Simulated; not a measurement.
Debugging a single point of Rb2LiScCl6, space group Fm-3m (unnamed code's Python interface).

Script `rb2lisccl6_scf.py`:
```python
# -*- coding: utf-8 -*-
"""Single point of Rb2LiScCl6."""

from pathlib import Path

import dft as az
import numpy as np
from pymatgen.core import Structure
from pymatgen.core import Lattice, Structure
from pymatgen.io.ase import AseAtomsAdaptor

ECUT = 420
XC = "PBEsol"
SMEARING = "Fixed"


def main():
    pmg_structure = Structure(
        Lattice([(0.0, 5.116178, 5.116178), (5.116178, 0.0, 5.116178), (5.116178, 5.116178, 0.0)]),
        ["Rb", "Rb", "Li", "Sc", "Cl", "Cl", "Cl", "Cl", "Cl", "Cl"],
        [
            (0.75, 0.75, 0.75),
            (0.25, 0.25, 0.25),
            (0.5, 0.5, 0.5),
            (0.0, 0.0, 0.0),
            (0.755364, 0.244636, 0.244636),
            (0.244636, 0.244636, 0.755364),
            (0.244636, 0.755364, 0.755364),
            (0.244636, 0.755364, 0.244636),
            (0.755364, 0.244636, 0.755364),
            (0.755364, 0.755364, 0.244636),
        ],
    )
    xtal = az.Crystal.from_ase(AseAtomsAdaptor.get_atoms(pmg_structure))

    # functional, basis and sampling
    base = (
        xtal.calculation()
        .basis(ECUT)
        .kpoints(3)
        .functional(XC)
        .occupations(SMEARING)
        .density()
        .potential()
        .electron_localization_function()
        .output_files(volumetric_format="npy")
    )
    outcome = base.run(threads=1)
    report = outcome.report()

    for key in ("converged", "n_iterations", "n_electrons", "n_kpoints", "n_pw", "n_symmetry_ops", "free_energy_ev", "fermi_energy_ev"):
        print(f"{key:18s} {report[key]}")

    folder = Path(outcome.write_results("fields"))
    print("densities in e/A^3, potentials in eV, ELF without unit")
    for name in sorted(p.name for p in folder.glob("*.npy")):
        field = np.load(folder / name)
        print(f"{name:16s} {str(field.shape):16s} min {field.min():10.4f}  mean {field.mean():10.4f}  max {field.max():10.4f}")

    final = Structure(outcome.lattice.cell_ang, [s.symbol for s in outcome.lattice.sites], [s.position_frac for s in outcome.lattice.sites])
    print(final.to(fmt="poscar"))


if __name__ == "__main__":
    main()
```

```console
$ python rb2lisccl6_scf.py
Traceback (most recent call last):
  File "rb2lisccl6_scf.py", line 65, in <module>
    main()
    ~~~~^^
  File "rb2lisccl6_scf.py", line 49, in main
    report = outcome.report()
TypeError: 'dict' object is not callable
$ echo $?
1
```

What is wrong, and how is it mended?

The fault: report is a dict, not a method. The change:

```diff
--- before
+++ after
@@ -48,3 +48,3 @@
     outcome = base.run(threads=1)
-    report = outcome.report()
+    report = outcome.report
```

With that change:

```console
$ python rb2lisccl6_scf.py
converged          True
n_iterations       7
n_electrons        74.0
n_kpoints          4
n_pw               5209
n_symmetry_ops     48
free_energy_ev     -15133.687586106173
fermi_energy_ev    2.0585522417030337
densities in e/A^3, potentials in eV, ELF without unit
elf.npy          (50, 50, 50)     min     0.0036  mean     0.3370  max     0.9994
rho.npy          (50, 50, 50)     min    -0.2276  mean     0.2763  max     9.4171
v_es.npy         (50, 50, 50)     min  -165.5241  mean     2.1558  max     8.8409
v_tot.npy        (50, 50, 50)     min  -190.0809  mean    -6.2574  max     5.3858
Rb2 Li1 Sc1 Cl6
1.0
   0.0000000000000000    5.1161779999999997    5.1161779999999997
   5.1161779999999997    0.0000000000000000    5.1161779999999997
   5.1161779999999997    5.1161779999999997    0.0000000000000000
Rb Li Sc Cl
2 1 1 6
direct
   0.7500000000000000    0.7500000000000000    0.7500000000000000 Rb
   0.2500000000000000    0.2500000000000000    0.2500000000000000 Rb
   0.5000000000000000    0.5000000000000000    0.5000000000000000 Li
   0.0000000000000000    0.0000000000000000    0.0000000000000000 Sc
   0.7553640000000000    0.2446360000000000    0.2446360000000000 Cl
   0.2446360000000000    0.2446360000000000    0.7553640000000000 Cl
   0.2446360000000000    0.7553640000000000    0.7553640000000000 Cl
   0.2446360000000000    0.7553640000000000    0.2446360000000000 Cl
   0.7553640000000000    0.2446360000000000    0.7553640000000000 Cl
   0.7553640000000000    0.7553640000000000    0.2446360000000000 Cl
```

Caveats:
- Absolute energies stand on the zero of these potentials, so only differences at equal settings mean something. A total without «per atom» is that of the cell as typed.
- Spin is left out of this run.
- The Fermi level of a run with fixed occupations marks the highest occupied state on its mesh, not mid-gap.
- An absolute Fermi energy rests on an arbitrary zero of the periodic potential and has no direct meaning.
- Grid values close to the nuclei reflect the PAW or pseudopotential construction, not the all-electron fields.
- This cell is a computed structure, which may not be the phase found in nature.
- Finished in 5.2 s on 1 thread of AMD EPYC 7R43 64-Core Processor (Zen 3) (shared host), peak memory 0.61 GiB.

(Lines on the test bed's own set-up are left out of the output.)
